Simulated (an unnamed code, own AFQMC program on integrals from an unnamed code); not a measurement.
**CH4Cl2OSeSi (singlet): AFQMC on the coupled-cluster ladder, def2-SVP**

How near does AFQMC come to the top of the ladder for CH4Cl2OSeSi (singlet)?

Computed with the unnamed code, Gaussian basis, and an in-house AFQMC program on its integrals; all values are calculated. Level: def2-SVP, frozen cores.

To be run: CCSD(T) on RHF; CCSD(T) on RHF; PBE (unrestricted); CCSD(T) on RHF; MP2 on RHF; PBE (unrestricted); r2SCAN (unrestricted); r2SCAN (unrestricted); PBE0 (unrestricted); B3LYP (unrestricted); wB97M-V (unrestricted); PBE0 (unrestricted); B2PLYP (unrestricted); B3LYP (unrestricted); wB97M-V (unrestricted); B2PLYP (unrestricted); Phaseless AFQMC, CISD trial on RHF; UHF.

1 further run of the same task is left out (it didn't finish).

## (1) The system

The geometry is a PBE0/def2-SVP stationary point (not a proven minimum). No spin-orbit coupling is included. The filled d shell of Se may be among the frozen orbitals whatever the setting's name suggests; the logs give the count.

10 atoms, charge 0, spin multiplicity 1.

Atoms are counted from 1 here; the program's logs count them from 0.

Bond lengths: C1–O2 1.408 Å, C1–H7 1.099 Å, C1–H8 1.103 Å, C1–H9 1.104 Å, O2–Si3 1.637 Å, Si3–Cl4 2.057 Å, Si3–Cl5 2.043 Å, Si3–Se6 2.263 Å, Se6–H10 1.473 Å. Angles: O2–C1–H7 108.1°, O2–C1–H8 111.2°, O2–C1–H9 111.5°, H7–C1–H8 108.7°, H7–C1–H9 108.8°, H8–C1–H9 108.6°, C1–O2–Si3 126.5°, O2–Si3–Cl4 110.6°, O2–Si3–Cl5 105.0°, O2–Si3–Se6 113.6°, Cl4–Si3–Cl5 109.9°, Cl4–Si3–Se6 105.0°, Cl5–Si3–Se6 112.7°, Si3–Se6–H10 91.8°.

## (2) CCSD(T) on RHF

in.yaml reads:

```yaml
crystal:
  periodic: [false, false, false]
  atoms:
    - {symbol: C, position_ang: [0.605008, -1.509895, 0.017494]}
    - {symbol: O, position_ang: [0.472628, -0.316789, -0.719033]}
    - {symbol: Si, position_ang: [-0.608151, 0.882267, -0.444740]}
    - {symbol: Cl, position_ang: [-2.532524, 0.169765, -0.588131]}
    - {symbol: Cl, position_ang: [-0.261225, 2.253469, -1.919622]}
    - {symbol: Se, position_ang: [-0.466485, 1.774240, 1.629686]}
    - {symbol: H, position_ang: [1.466496, -2.062997, -0.381971]}
    - {symbol: H, position_ang: [-0.294916, -2.139965, -0.078851]}
    - {symbol: H, position_ang: [0.779245, -1.306385, 1.088112]}
    - {symbol: H, position_ang: [0.923223, 2.205090, 1.399956]}
basis:
  gaussian: {orbitals: def2-SVP}
magnetization: {spin_polarized: false}
correlation: {method: ccsd_t, electrons: outside_noble_gas, hamiltonian_folder: ham}
```

Command:

```console
> dft run in.yaml --threads 1 --pin off --events-out ev --progress --plain --max-ram 16896MiB --backend cuda --devices 0, --max-vram 18GiB
```

The program printed:

```text
Functional definition: HF
  name "HF"
  cite "Fock, Z. Phys. 61, 126 (1930) doi:10.1007/BF01340294"
  parent pbe
  exchange = exact_x
  correlation = 0
1274 factors; integrals over basis functions are off by at most 1.2e-3 eV
mean field evaluation 1: about -101284.6011 eV, gradient 3.2e1 eV
mean field evaluation 2: about -101284.6402 eV, gradient 3.2e1 eV
mean field evaluation 4: about -101287.3073 eV, gradient 3.3e0 eV
mean field evaluation 8: about -101287.3469 eV, gradient 2.4e-1 eV
mean field evaluation 16: about -101284.6024 eV, gradient 3.2e1 eV
mean field -101287.34714644 eV, -3722.2413526018 hartree, gradient 1.4e-6 eV, S^2 0.000000; 0 other end points of the search recorded, 0 dependent functions left out
31 core orbitals not correlated: weight in the atoms' cores, before any rotation towards them, 1.000 or more for the frozen orbitals, at most 0.000 for the correlated occupied ones
reference -101287.34714644 eV, -3722.2413526018 hartree; 19, 19 occupied and 84, 84 virtual orbitals, 1274 factors
second order -21.71744360 eV of doubles, -0.00000000 eV of singles
cycle   1  -22.70747956 eV  change   -9.9e-1 eV  update   1.0e-1
cycle   2  -23.21595043 eV  change   -5.1e-1 eV  update   2.9e-2
cycle   3  -23.32843076 eV  change   -1.1e-1 eV  update   1.4e-2
cycle   4  -23.32600619 eV  change    2.4e-3 eV  update   3.0e-3
cycle   5  -23.32483305 eV  change    1.2e-3 eV  update   1.3e-3
cycle   6  -23.32477515 eV  change    5.8e-5 eV  update   3.9e-4
cycle   7  -23.32459978 eV  change    1.8e-4 eV  update   1.3e-4
cycle   8  -23.32459318 eV  change    6.6e-6 eV  update   4.1e-5
perturbative correction -0.60257223 eV, -0.0221441210 hartree
Total energy: -101311.27431184 eV, -3723.1206597121 hartree
```

Wall time 2.3 s (1 × NVIDIA H100 80GB HBM3 with 1 thread of AMD EPYC 7R13 (Zen 3), shared host); peak host memory 0.82 GiB.

From the report: correlation -23.9272 eV; T1 0.010; largest double amplitude 0.03.

This run also writes the integrals to the folder ham.

## (3) CCSD(T) on RHF

Edit in.yaml of step 2 so:

```diff
@@ -14,4 +14,4 @@
 basis:
-  gaussian: {orbitals: def2-SVP}
+  gaussian: {orbitals: def2-TZVPP}
 magnetization: {spin_polarized: false}
-correlation: {method: ccsd_t, electrons: outside_noble_gas, hamiltonian_folder: ham}
+correlation: {method: ccsd_t, electrons: outside_noble_gas}
```

The command is unchanged.

The program printed (excerpt; [...] marks lines left out):

```text
Functional definition: HF
  name "HF"
  cite "Fock, Z. Phys. 61, 126 (1930) doi:10.1007/BF01340294"
  parent pbe
[...]
1771 factors; integrals over basis functions are off by at most 1.2e-3 eV
[...]
mean field -101310.83465230 eV, -3723.1045025219 hartree, gradient 6.5e-6 eV, S^2 0.000000; 0 other end points of the search recorded, 0 dependent functions left out
31 core orbitals not correlated: weight in the atoms' cores, before any rotation towards them, 1.000 or more for the frozen orbitals, at most 0.000 for the correlated occupied ones
reference -101310.83465230 eV, -3723.1045025219 hartree; 19, 19 occupied and 242, 242 virtual orbitals, 1771 factors
second order -28.73537999 eV of doubles, -0.00000000 eV of singles
cycle   1  -29.59356127 eV  change   -8.6e-1 eV  update   1.1e-1
[...]
cycle   9  -30.38186129 eV  change   -2.6e-5 eV  update   2.1e-5
perturbative correction -1.29391365 eV, -0.0475504498 hartree
Total energy: -101342.51042724 eV, -3724.2685657805 hartree
```

It took 4.2 s on 1 × NVIDIA H100 80GB HBM3 with 1 thread of AMD EPYC 7R13 (Zen 3), shared host; peak host memory 1.2 GiB.

From the report: correlation -31.6758 eV; T1 0.011; largest double amplitude 0.02.

## (4) PBE (unrestricted)

Edit in.yaml of step 3 so:

```diff
@@ -14,4 +14,5 @@
 basis:
-  gaussian: {orbitals: def2-TZVPP}
-magnetization: {spin_polarized: false}
-correlation: {method: ccsd_t, electrons: outside_noble_gas}
+  gaussian: {orbitals: def2-SVP}
+magnetization: {spin_polarized: true, initial_magnetization: 0}
+hamiltonian: {xc: {name: PBE}}
+output: {orbitals: {seedname: orbitals}}
```

Command:

```console
> dft run in.yaml --threads 1 --pin off --events-out ev --progress --plain --max-ram 5632MiB --backend cpu
```

The program printed:

```text
Functional definition: PBE
  name "PBE"
  cite "Perdew, Burke & Ernzerhof, Phys. Rev. Lett. 77, 3865 (1996) doi:10.1103/PhysRevLett.77.3865"
  parent pbe
  parameter kappa = 0.804
  parameter beta = 0.06672455060314922
  exchange = pbe_x(kappa = kappa, mu = beta*pi^2/3)
  correlation = pbe_c(beta = beta)
1465 factors; their error is unknown
mean field evaluation 1: about -101371.9398 eV, gradient 3.8e1 eV
mean field evaluation 2: about -101341.0859 eV, gradient 9.4e1 eV
mean field evaluation 4: about -101377.7737 eV, gradient 6.7e0 eV
mean field evaluation 8: about -101377.9436 eV, gradient 1.5e-1 eV
mean field evaluation 16: about -101377.7803 eV, gradient 1.8e-4 eV
mean field -101377.78029278 eV, -3725.5647094322 hartree, gradient 6.0e-5 eV, S^2 0.000000; 0 other end points of the search recorded, 0 dependent functions left out
reference -101377.78032674 eV, -3725.5647106800 hartree; 50, 50 occupied and 84, 84 virtual orbitals, 1465 factors
Total energy: -101377.78032674 eV, -3725.5647106800 hartree
```

It took 7 s on 1 thread of AMD EPYC 7R13 (Zen 3), shared host; peak memory 0.73 GiB.

From the report: ⟨S²⟩ of the determinant 0.000 (pure singlet: 0.00).

## (5) CCSD(T) on RHF

Edit in.yaml of step 4 so:

```diff
@@ -14,5 +14,4 @@
 basis:
-  gaussian: {orbitals: def2-SVP}
-magnetization: {spin_polarized: true, initial_magnetization: 0}
-hamiltonian: {xc: {name: PBE}}
-output: {orbitals: {seedname: orbitals}}
+  gaussian: {orbitals: "def2-QZVPP.json"}
+magnetization: {spin_polarized: false}
+correlation: {method: ccsd_t, electrons: outside_noble_gas}
```

Command:

```console
> dft run in.yaml --threads 1 --pin off --events-out ev --progress --plain --max-ram 16896MiB --backend cuda --devices 0, --max-vram 18GiB
```

The program printed:

```text
Functional definition: HF
  name "HF"
  cite "Fock, Z. Phys. 61, 126 (1930) doi:10.1007/BF01340294"
  parent pbe
  exchange = exact_x
  correlation = 0
Error: with its integrals the run needs 16.56 GiB of memory, and 16.50 GiB are given
refused for memory
```

Wall time 1.3 s (1 × NVIDIA H100 80GB HBM3 with 1 thread of AMD EPYC 7R13 (Zen 3), shared host); peak host memory 0.77 GiB.

The run was refused for memory; it gives no energy for the table.

## (6) MP2 on RHF

Edit in.yaml of step 5 so:

```diff
@@ -16,2 +16,2 @@
 magnetization: {spin_polarized: false}
-correlation: {method: ccsd_t, electrons: outside_noble_gas}
+correlation: {method: mp2, electrons: outside_noble_gas}
```

Launched as before.

The program printed:

```text
Functional definition: HF
  name "HF"
  cite "Fock, Z. Phys. 61, 126 (1930) doi:10.1007/BF01340294"
  parent pbe
  exchange = exact_x
  correlation = 0
3238 factors; integrals over basis functions are off by at most 1.1e-3 eV
mean field evaluation 1: about -101309.8087 eV, gradient 3.7e1 eV
mean field evaluation 2: about -101310.0244 eV, gradient 3.7e1 eV
mean field evaluation 4: about -101313.1460 eV, gradient 4.1e0 eV
mean field evaluation 8: about -101313.2114 eV, gradient 3.6e-1 eV
mean field -101313.21202341 eV, -3723.1918692986 hartree, gradient 9.5e-6 eV, S^2 0.000000; 0 other end points of the search recorded, 0 dependent functions left out
31 core orbitals not correlated: weight in the atoms' cores, before any rotation towards them, 1.000 or more for the frozen orbitals, at most 0.000 for the correlated occupied ones
reference -101313.21202341 eV, -3723.1918692986 hartree; 19, 19 occupied and 483, 483 virtual orbitals, 3238 factors
second order -31.29948869 eV of doubles, -0.00000000 eV of singles
Total energy: -101344.51151209 eV, -3724.3421042922 hartree
```

It took 6.5 s on 1 × NVIDIA H100 80GB HBM3 with 1 thread of AMD EPYC 7R13 (Zen 3), shared host; peak host memory 1.1 GiB.

## (7) PBE (unrestricted)

Edit in.yaml of step 6 so:

```diff
@@ -14,4 +14,5 @@
 basis:
-  gaussian: {orbitals: "def2-QZVPP.json"}
-magnetization: {spin_polarized: false}
-correlation: {method: mp2, electrons: outside_noble_gas}
+  gaussian: {orbitals: def2-TZVP}
+magnetization: {spin_polarized: true, initial_magnetization: 0}
+hamiltonian: {xc: {name: PBE}}
+output: {orbitals: {seedname: orbitals}}
```

Same command.

The program printed:

```text
Functional definition: PBE
  name "PBE"
  cite "Perdew, Burke & Ernzerhof, Phys. Rev. Lett. 77, 3865 (1996) doi:10.1103/PhysRevLett.77.3865"
  parent pbe
  parameter kappa = 0.804
  parameter beta = 0.06672455060314922
  exchange = pbe_x(kappa = kappa, mu = beta*pi^2/3)
  correlation = pbe_c(beta = beta)
1658 factors; their error is unknown
mean field evaluation 1: about -101393.1574 eV, gradient 4.5e1 eV
mean field evaluation 2: about -101346.6042 eV, gradient 1.1e2 eV
mean field evaluation 4: about -101401.0012 eV, gradient 8.9e0 eV
mean field evaluation 8: about -101401.2742 eV, gradient 1.9e-1 eV
mean field evaluation 16: about -101401.2246 eV, gradient 4.8e-4 eV
mean field -101401.22464962 eV, -3726.4262736548 hartree, gradient 1.6e-5 eV, S^2 0.000000; 0 other end points of the search recorded, 0 dependent functions left out
reference -101401.22469414 eV, -3726.4262752911 hartree; 50, 50 occupied and 195, 195 virtual orbitals, 1658 factors
Total energy: -101401.22469414 eV, -3726.4262752911 hartree
```

Wall time 2.7 s (1 × NVIDIA H100 80GB HBM3 with 1 thread of AMD EPYC 7R13 (Zen 3), shared host); peak host memory 0.89 GiB.

From the report: ⟨S²⟩ of the determinant 0.000 (pure singlet: 0.00).

## (8) r2SCAN (unrestricted)

Edit in.yaml of step 7 so:

```diff
@@ -16,3 +16,2 @@
 magnetization: {spin_polarized: true, initial_magnetization: 0}
-hamiltonian: {xc: {name: PBE}}
-output: {orbitals: {seedname: orbitals}}
+hamiltonian: {xc: {name: r2SCAN}}
```

The command is unchanged.

The program printed:

```text
Functional definition: r2SCAN
  name "r2SCAN"
  cite "Furness, Kaplan, Ning, Perdew & Sun, J. Phys. Chem. Lett. 11, 8208 (2020) doi:10.1021/acs.jpclett.0c02405"
  cite "Furness, Kaplan, Ning, Perdew & Sun, J. Phys. Chem. Lett. 11, 9248 (2020) doi:10.1021/acs.jpclett.0c03077"
  parent r2scan
  parameter k0 = 0.174
  parameter k1 = 0.065
  parameter a1 = 4.9479
  exchange = r2scan_x(k0 = k0, k1 = k1, a1 = a1)
  correlation = r2scan_c
1658 factors; their error is unknown
mean field evaluation 1: about -101418.3618 eV, gradient 4.1e1 eV
mean field evaluation 2: about -101395.1775 eV, gradient 8.5e1 eV
mean field evaluation 4: about -101424.7806 eV, gradient 5.1e0 eV
mean field evaluation 8: about -101424.8757 eV, gradient 1.7e-1 eV
mean field evaluation 16: about -101424.8255 eV, gradient 6.5e-4 eV
mean field -101424.82553779 eV, -3727.2935902980 hartree, gradient 5.2e-5 eV, S^2 0.000000; 0 other end points of the search recorded, 0 dependent functions left out
reference -101424.82555177 eV, -3727.2935908115 hartree; 50, 50 occupied and 195, 195 virtual orbitals, 1658 factors
Total energy: -101424.82555177 eV, -3727.2935908115 hartree
```

Wall time 3.2 s (1 × NVIDIA H100 80GB HBM3 with 1 thread of AMD EPYC 7R13 (Zen 3), shared host); peak host memory 0.95 GiB.

From the report: ⟨S²⟩ of the determinant 0.000 (pure singlet: 0.00).

## (9) r2SCAN (unrestricted)

Edit in.yaml of step 8 so:

```diff
@@ -14,3 +14,3 @@
 basis:
-  gaussian: {orbitals: def2-TZVP}
+  gaussian: {orbitals: def2-SVP}
 magnetization: {spin_polarized: true, initial_magnetization: 0}
```

Command:

```console
> dft run in.yaml --threads 1 --pin off --events-out ev --progress --plain --max-ram 5632MiB --backend cpu
```

The program printed:

```text
Functional definition: r2SCAN
  name "r2SCAN"
  cite "Furness, Kaplan, Ning, Perdew & Sun, J. Phys. Chem. Lett. 11, 8208 (2020) doi:10.1021/acs.jpclett.0c02405"
  cite "Furness, Kaplan, Ning, Perdew & Sun, J. Phys. Chem. Lett. 11, 9248 (2020) doi:10.1021/acs.jpclett.0c03077"
  parent r2scan
  parameter k0 = 0.174
  parameter k1 = 0.065
  parameter a1 = 4.9479
  exchange = r2scan_x(k0 = k0, k1 = k1, a1 = a1)
  correlation = r2scan_c
1465 factors; their error is unknown
mean field evaluation 1: about -101397.0897 eV, gradient 3.4e1 eV
mean field evaluation 2: about -101381.6377 eV, gradient 7.0e1 eV
mean field evaluation 4: about -101401.8353 eV, gradient 4.0e0 eV
mean field evaluation 8: about -101401.7322 eV, gradient 1.3e-1 eV
mean field evaluation 16: about -101401.7322 eV, gradient 1.4e-5 eV
mean field -101401.73223257 eV, -3726.4449269842 hartree, gradient 1.4e-5 eV, S^2 0.000000; 0 other end points of the search recorded, 0 dependent functions left out
reference -101401.73224262 eV, -3726.4449273535 hartree; 50, 50 occupied and 84, 84 virtual orbitals, 1465 factors
Total energy: -101401.73224262 eV, -3726.4449273535 hartree
```

Run time: 15 s. Hardware: 1 thread of AMD EPYC 7R13 (Zen 3), shared host; peak memory 0.73 GiB.

From the report: ⟨S²⟩ of the determinant 0.000 (pure singlet: 0.00).

## (10) PBE0 (unrestricted)

Edit in.yaml of step 9 so:

```diff
@@ -14,4 +14,5 @@
 basis:
-  gaussian: {orbitals: def2-SVP}
+  gaussian: {orbitals: def2-TZVP}
 magnetization: {spin_polarized: true, initial_magnetization: 0}
-hamiltonian: {xc: {name: r2SCAN}}
+hamiltonian: {xc: {name: PBE0}}
+output: {orbitals: {seedname: orbitals}}
```

Command:

```console
> dft run in.yaml --threads 1 --pin off --events-out ev --progress --plain --max-ram 16896MiB --backend cuda --devices 0, --max-vram 18GiB
```

The program printed:

```text
Functional definition: PBE0
  name "PBE0"
  cite "Adamo & Barone, J. Chem. Phys. 110, 6158 (1999) doi:10.1063/1.478522"
  cite "Perdew, Burke & Ernzerhof, Phys. Rev. Lett. 77, 3865 (1996) doi:10.1103/PhysRevLett.77.3865"
  parent pbe
  parameter a = 0.25
  parameter kappa = 0.804
  parameter beta = 0.06672455060314922
  exchange = (1 - a)*pbe_x(kappa = kappa, mu = beta*pi^2/3) + a*exact_x
  correlation = pbe_c(beta = beta)
1723 factors; their error is unknown
mean field evaluation 1: about -101400.8690 eV, gradient 3.6e1 eV
mean field evaluation 2: about -101392.7801 eV, gradient 5.9e1 eV
mean field evaluation 4: about -101405.7445 eV, gradient 2.5e0 eV
mean field evaluation 8: about -101405.7656 eV, gradient 6.4e-2 eV
mean field evaluation 16: about -101406.2857 eV, gradient 1.1e-4 eV
mean field -101406.28570037 eV, -3726.6122638395 hartree, gradient 1.2e-5 eV, S^2 0.000000; 0 other end points of the search recorded, 0 dependent functions left out
reference -101406.28573331 eV, -3726.6122650501 hartree; 50, 50 occupied and 195, 195 virtual orbitals, 1723 factors
Total energy: -101406.28573331 eV, -3726.6122650501 hartree
```

It took 2.9 s on 1 × NVIDIA H100 80GB HBM3 with 1 thread of AMD EPYC 7R13 (Zen 3), shared host; peak host memory 0.91 GiB.

From the report: ⟨S²⟩ of the determinant 0.000 (pure singlet: 0.00).

## (11) B3LYP (unrestricted)

Edit in.yaml of step 10 so:

```diff
@@ -16,3 +16,2 @@
 magnetization: {spin_polarized: true, initial_magnetization: 0}
-hamiltonian: {xc: {name: PBE0}}
-output: {orbitals: {seedname: orbitals}}
+hamiltonian: {xc: {name: B3LYP}}
```

The command is unchanged.

The program printed (excerpt; [...] marks lines left out):

```text
Functional definition: B3LYP
  name "B3LYP"
  cite "Stephens, Devlin, Chabalowski & Frisch, J. Phys. Chem. 98, 11623 (1994) doi:10.1021/j100096a001"
  cite "Becke, Phys. Rev. A 38, 3098 (1988) doi:10.1103/PhysRevA.38.3098"
  cite "Lee, Yang & Parr, Phys. Rev. B 37, 785 (1988) doi:10.1103/PhysRevB.37.785"
  cite "Vosko, Wilk & Nusair, Can. J. Phys. 58, 1200 (1980) doi:10.1139/p80-159"
[...]
1703 factors; their error is unknown
[...]
mean field -101431.23550260 eV, -3727.5291521597 hartree, gradient 1.4e-5 eV, S^2 0.000000; 0 other end points of the search recorded, 0 dependent functions left out
reference -101431.23580930 eV, -3727.5291634306 hartree; 50, 50 occupied and 195, 195 virtual orbitals, 1703 factors
Total energy: -101431.23580930 eV, -3727.5291634306 hartree
```

Run time: 2.7 s. Hardware: 1 × NVIDIA H100 80GB HBM3 with 1 thread of AMD EPYC 7R13 (Zen 3), shared host; peak host memory 0.9 GiB.

From the report: ⟨S²⟩ of the determinant 0.000 (pure singlet: 0.00).

## (12) wB97M-V (unrestricted)

Edit in.yaml of step 11 so:

```diff
@@ -16,2 +16,3 @@
 magnetization: {spin_polarized: true, initial_magnetization: 0}
-hamiltonian: {xc: {name: B3LYP}}
+hamiltonian: {xc: {name: wB97M-V}}
+output: {orbitals: {seedname: orbitals}}
```

The command is unchanged.

The program printed (excerpt; [...] marks lines left out):

```text
Functional definition: wB97M-V
  name "wB97M-V"
  cite "Mardirossian & Head-Gordon, J. Chem. Phys. 144, 214110 (2016) doi:10.1063/1.4952647"
  cite "Becke, J. Chem. Phys. 107, 8554 (1997) doi:10.1063/1.475007"
  cite "Vydrov & Van Voorhis, J. Chem. Phys. 133, 244103 (2010) doi:10.1063/1.3521275"
  # Of w^i u^j: cxij and so on, Table III.
[...]
  gx(w, u) = 1 - cx + cx01*u + cx10*w
  gss(w, u) = css00 + css04*u^4 + css10*w + css20*w^2 + css43*w^4*u^3
  gos(w, u) = cos00 + cos10*w + (cos20 + cos21*u)*w^2 + (cos60 + cos61*u)*w^6
[...]
      + integral(e_c_pw_mod_opposite_spin*gos(b97_w_opposite, b97_u_opposite)) + vv10(b, c)
1680 factors; their error is unknown
344 factors; integrals over basis functions are off by at most 2.2e-5 eV
[...]
mean field -101422.57548347 eV, -3727.2109023267 hartree, gradient 5.3e-5 eV, S^2 0.000000; 0 other end points of the search recorded, 0 dependent functions left out
reference -101422.57553370 eV, -3727.2109041728 hartree; 50, 50 occupied and 195, 195 virtual orbitals, 1680 factors
Total energy: -101422.57553370 eV, -3727.2109041728 hartree
```

Run time: 5.5 s. Hardware: 1 × NVIDIA H100 80GB HBM3 with 1 thread of AMD EPYC 7R13 (Zen 3), shared host; peak host memory 1.1 GiB.

From the report: ⟨S²⟩ of the determinant 0.000 (pure singlet: 0.00).

## (13) PBE0 (unrestricted)

Edit in.yaml of step 12 so:

```diff
@@ -14,5 +14,5 @@
 basis:
-  gaussian: {orbitals: def2-TZVP}
+  gaussian: {orbitals: def2-SVP}
 magnetization: {spin_polarized: true, initial_magnetization: 0}
-hamiltonian: {xc: {name: wB97M-V}}
+hamiltonian: {xc: {name: PBE0}}
 output: {orbitals: {seedname: orbitals}}
```

Command:

```console
> dft run in.yaml --threads 1 --pin off --events-out ev --progress --plain --max-ram 5632MiB --backend cpu
```

The program printed:

```text
Functional definition: PBE0
  name "PBE0"
  cite "Adamo & Barone, J. Chem. Phys. 110, 6158 (1999) doi:10.1063/1.478522"
  cite "Perdew, Burke & Ernzerhof, Phys. Rev. Lett. 77, 3865 (1996) doi:10.1103/PhysRevLett.77.3865"
  parent pbe
  parameter a = 0.25
  parameter kappa = 0.804
  parameter beta = 0.06672455060314922
  exchange = (1 - a)*pbe_x(kappa = kappa, mu = beta*pi^2/3) + a*exact_x
  correlation = pbe_c(beta = beta)
1274 factors; integrals over basis functions are off by at most 1.2e-3 eV
mean field evaluation 1: about -101379.1712 eV, gradient 3.0e1 eV
mean field evaluation 2: about -101373.7410 eV, gradient 4.9e1 eV
mean field evaluation 4: about -101382.9047 eV, gradient 1.9e0 eV
mean field evaluation 8: about -101383.0009 eV, gradient 1.4e-1 eV
mean field evaluation 16: about -101383.0010 eV, gradient 3.2e-5 eV
mean field -101383.00102602 eV, -3725.7565678400 hartree, gradient 3.2e-5 eV, S^2 0.000000; 0 other end points of the search recorded, 0 dependent functions left out
reference -101383.00105212 eV, -3725.7565687991 hartree; 50, 50 occupied and 84, 84 virtual orbitals, 1274 factors
Total energy: -101383.00105212 eV, -3725.7565687991 hartree
```

Wall time 11 s (1 thread of AMD EPYC 7R13 (Zen 3), shared host); peak memory 0.73 GiB.

From the report: ⟨S²⟩ of the determinant 0.000 (pure singlet: 0.00).

(Continued in part 2 of 2.)
